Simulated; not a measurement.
# Si2Mo: freezing in a mode, part 2 of 2

The task, for Si2Mo: freeze in mode 7 at growing amplitude.

DFT PBE, scalar-relativistic, plane waves, PAW.

### Step 14. Changing settings: occupations.method cold, occupations.width 0.05

File input.yaml:

```yaml
crystal:
  lattice:
    - [-1.608423697, 1.608423697, 3.9365099589]
    - [1.608423697, -1.608423697, 3.9365099589]
    - [1.608423697, 1.608423697, -3.9365099589]
  atoms:
    - { symbol: Si, position: [0.3350991346, 0.373957055, 0.0388579204] }
    - { symbol: Si, position: [0.6649008654, 0.626042945, -0.0388579204] }
    - { symbol: Mo, position: [0.0, 0.0, 0.0] }
basis:
  ecutwfc: 420
kpoints:
  mp_grid: { grid: [20, 20, 20] }
hamiltonian:
  xc: pbe
scf:
  occupations: { method: cold, width: 0.05 }
output:
  forces: true
  eigenvalues: true
  stress: true
```

Launch:

```console
dft run input.yaml --threads 2 --pin off --max-ram 5120MiB --backend cpu --events-out ev --progress --plain --runs-dir out
```

What it wrote, cut to the lines that bear on the results:

```text
Warning: RAYON_NUM_THREADS=2 ignored (pool sized by the plan → 2); use --threads N
[...]
Pseudopotentials: kind: paw
Pseudopotential: Si, paw, valence charge 4, recommended cutoff 420 eV (normal), Si.paw
Pseudopotential: Mo, paw, valence charge 14, recommended cutoff 420 eV (normal), Mo.paw
Functional definition: PBE
[...]
Crystal: 3 atoms, lattice volume = 40.735 Å³
Basis set: ecut = 420 eV, 793 PW (Γ), exchange–correlation on 64×64×64 points (8 copies of the dense FFT grid, shifted against one another)
Bands: 15, of which v1, the nominal top of the filled ones, is band 11 counted from 1 (10 counted from 0)
Symmetry: 4 space group operations
Space group: C2/m (ITA 12), of the structure as read, at distance tolerance 3.4e-5 Å
k-points: 2112 of 8000
[...]
SCF iter   1: F=—  HF=-6228.960544 eV  |F-HF|=—  |Δ(HF+E_count)|=         —  Δρ=4.48e-3  dr2=7.47e-3  ethr=1.77e-3  ⟨swp⟩=5.3  Hψ=182514  notcnv=0
[...]
Stability not checked: this state was not tested for a lower state beside it, because cold or Methfessel-Paxton smearing, or corrected tetrahedra, fill the levels in a way that the test cannot read (fill_not_monotonic; see scf.lower_state_search)
Free energy (F): -6228.959435 eV
[...]
E sigma→0 (E₀):  -6228.959419 eV
Entropy (-TS):   -0.000047 eV (-0.016 meV/atom)
Fermi energy:    15.772181 eV
[...]
--- Forces (eV/Å), atoms counted from 1 ---
  atom   1  Si    -1.33174900     0.00000000     0.12699738
  atom   2  Si     1.33174900     0.00000000    -0.12699738
  atom   3  Mo     0.00000000     0.00000000     0.00000000
[...]
--- Stress (GPa, compression-positive) ---
        1.113033       0.000000       1.566002
        0.000000       3.196500       0.000000
        1.566002       0.000000       1.673811
  P = ⅓ Tr σ = 1.9944 GPa (19.944 kbar)
--- Band table (eV; the first three rows and the last of 2112) ---
  k-point 0: bands = ["-44.9944", "-19.1813", "-19.0741", "-19.0212", "2.3843", "9.4157", "12.3078", "12.7048", "13.0350", "13.2489", "16.1357", "18.3005", "18.8644", "19.2398", "19.6830"]
[...]
```

Wall time 35 s (2 threads of Arm Neoverse V1, shared host); peak memory 1.3 GiB.

```
    run     ending       energy change  pressure (GPa)  gap (eV)  force (eV/Å)  cycles  time
step 13  converged                   0             2.0      0.00          1.34       6  36 s
variant  converged  0.0 meV/atom (σ→0)             2.0      0.00          1.34       6  35 s
```

Changing the smearing leaves the energy as it was (0.0 meV/atom).

### Step 15. Point x = 0.075 Å

File input.yaml:

```yaml
crystal:
  lattice:
    - [-1.608423697, 1.608423697, 3.9365099589]
    - [1.608423697, -1.608423697, 3.9365099589]
    - [1.608423697, 1.608423697, -3.9365099589]
  atoms:
    - { symbol: Si, position: [0.3350991346, 0.3584138868, 0.0233147522] }
    - { symbol: Si, position: [0.6649008654, 0.6415861132, -0.0233147522] }
    - { symbol: Mo, position: [0.0, 0.0, 0.0] }
basis:
  ecutwfc: 420
kpoints:
  mp_grid: { grid: [20, 20, 20] }
hamiltonian:
  xc: pbe
scf:
  occupations: { method: gaussian, width: 0.15 }
output:
  forces: true
  stress: true
  eigenvalues: true
```

Launch:

```console
dft run input.yaml --threads 2 --pin off --max-ram 5120MiB --backend cpu --events-out ev --progress --plain --runs-dir out
```

What it wrote, cut to the lines that bear on the results:

```text
[...]
SCF converged after 6 iterations
Free energy (F): -6229.067145 eV
[...]
E sigma→0 (E₀):  -6229.065775 eV
Entropy (-TS):   -0.002740 eV (-0.913 meV/atom)
Fermi energy:    15.745708 eV
[...]
--- Forces (eV/Å), atoms counted from 1 ---
  atom   1  Si    -0.79590799     0.00000000     0.04618053
  atom   2  Si     0.79590799     0.00000000    -0.04618053
  atom   3  Mo     0.00000000     0.00000000     0.00000000
[...]
--- Stress (GPa, compression-positive) ---
        0.428720       0.000000       0.930337
        0.000000       1.148959      -0.000000
        0.930336      -0.000000       0.607482
  P = ⅓ Tr σ = 0.7284 GPa (7.284 kbar)
--- Band table (eV; the first three rows and the last of 2112) ---
  k-point 0: bands = ["-44.9924", "-19.1540", "-19.0662", "-19.0429", "2.4082", "9.4292", "12.3158", "12.7355", "13.1138", "13.1929", "16.1133", "18.5682", "18.9129", "19.2237", "19.5119"]
[...]
```

Wall time 37 s (2 threads of Arm Neoverse V1, shared host); peak memory 1.3 GiB.

### Step 16. A run with other settings

input.yaml, as its differences from that of step 15:

```diff
@@ -6,3 +6,3 @@
   atoms:
-    - { symbol: Si, position: [0.3350991346, 0.3584138868, 0.0233147522] }
+    - { symbol: Xx, position: [0.3350991346, 0.3584138868, 0.0233147522] }
     - { symbol: Si, position: [0.6649008654, 0.6415861132, -0.0233147522] }
@@ -17,5 +17,6 @@
   occupations: { method: gaussian, width: 0.15 }
+  max_iter: 50
 output:
   forces: true
+  eigenvalues: true
   stress: true
-  eigenvalues: true
```

Launch:

```console
dft run input.yaml --threads 2 --pin off --max-ram 5120MiB --backend cpu --events-out ev --progress --plain --runs-dir out
```

What it wrote:

```text
Error: YAML parse error: error: line 7 column 17: `Xx` is not an element symbol (H … Og, case-exact)
 --> <input>:7:17
  |
5 |     - [1.608423697, 1.608423697, -3.9365099589]
6 |   atoms:
7 |     - { symbol: Xx, position: [0.3350991346, 0.3584138868, 0.0233147522] }
  |                 ^ `Xx` is not an element symbol (H … Og, case-exact)
8 |     - { symbol: Si, position: [0.6649008654, 0.6415861132, -0.0233147522] }
9 |     - { symbol: Mo, position: [0.0, 0.0, 0.0] }
  |
```

Wall time 0.02 s (2 threads of Arm Neoverse V1, shared host); peak memory 0.02 GiB.

### Step 17. What went wrong

The run ended at the input check. The line that matters: «line 7 column 17: `Xx` is not an element symbol (H … Og, case-exact)»

The element symbol can't be resolved, so no basis or potential can be found for that atom.

The cure: mend the symbol.

### Step 18. Point x = 0.025 Å

input.yaml, as its differences from that of step 15:

```diff
@@ -6,4 +6,4 @@
   atoms:
-    - { symbol: Si, position: [0.3350991346, 0.3584138868, 0.0233147522] }
-    - { symbol: Si, position: [0.6649008654, 0.6415861132, -0.0233147522] }
+    - { symbol: Si, position: [0.3350991346, 0.3428707187, 0.0077715841] }
+    - { symbol: Si, position: [0.6649008654, 0.6571292813, -0.0077715841] }
     - { symbol: Mo, position: [0.0, 0.0, 0.0] }
```

Launch:

```console
dft run input.yaml --threads 2 --pin off --max-ram 5120MiB --backend cpu --events-out ev --progress --plain --runs-dir out
```

What it wrote, cut to the lines that bear on the results:

```text
[...]
SCF converged after 6 iterations
Free energy (F): -6229.120150 eV
[...]
E sigma→0 (E₀):  -6229.118826 eV
Entropy (-TS):   -0.002649 eV (-0.883 meV/atom)
Fermi energy:    15.736164 eV
[...]
--- Forces (eV/Å), atoms counted from 1 ---
  atom   1  Si    -0.26474496     0.00000000     0.00664747
  atom   2  Si     0.26474496     0.00000000    -0.00664747
  atom   3  Mo     0.00000000     0.00000000     0.00000000
[...]
--- Stress (GPa, compression-positive) ---
        0.056993       0.000000       0.310198
        0.000000       0.135187      -0.000000
        0.310198      -0.000000       0.071827
  P = ⅓ Tr σ = 0.0880 GPa (0.880 kbar)
--- Band table (eV; the first three rows and the last of 2112) ---
  k-point 0: bands = ["-44.9913", "-19.1350", "-19.0621", "-19.0589", "2.4203", "9.4364", "12.3199", "12.7518", "13.1544", "13.1633", "16.1014", "18.7828", "18.9642", "19.2155", "19.2703"]
[...]
```

It took 36 s on 2 threads of Arm Neoverse V1, shared host; peak memory 1.3 GiB.

### Step 19. The scan collected

The scan, with free energies counted from the undisturbed cell:

```
 x (Å)  ΔE (meV/cell)  force along the mode (eV/Å)  pressure (GPa)
-0.200          425.8                        4.267             5.1
-0.100          106.1                        2.126             1.3
 0.000            0.0                        0.000             0.0
 0.025            6.6                       -0.529             0.1
 0.050           26.5                       -1.060             0.3
 0.075           59.6                       -1.592             0.7
 0.125          165.9                       -2.661             2.0
 0.150          239.2                       -3.198             2.9
 0.175          325.8                       -3.734             3.9
```

Not run, since symmetry makes them alike: 0.200 repeats -0.200, -0.150 repeats 0.150, 0.100 repeats -0.100, -0.050 repeats 0.050. Energy, pressure and gap are the same there.

### Step 20. Summary of results

This closing draws on all 2 parts.

| quantity | value |
| --- | --- |
| harmonic wavenumber of the mode | 320 cm⁻¹ |
| the same from the force at an amplitude of 0.025 Å | 320 cm⁻¹ |
| step 7, run with spin_polarized [1, 2] (against step 6) | refused |
| step 10, run with ecutrho_ratio 1 (against step 9) | converged, 6 SCF cycles; not a sound result |
| step 14, run with occupations.method cold, occupations.width 0.05 (against step 13) | 0.0 meV/atom |
| step 16, run with an altered structure (against step 15) | refused |

What this shows: The force at the smallest amplitude gives 320 cm⁻¹ against 320 cm⁻¹ from the phonon run, so the curve is close to a parabola there. No sampled point lies below the undisturbed cell.
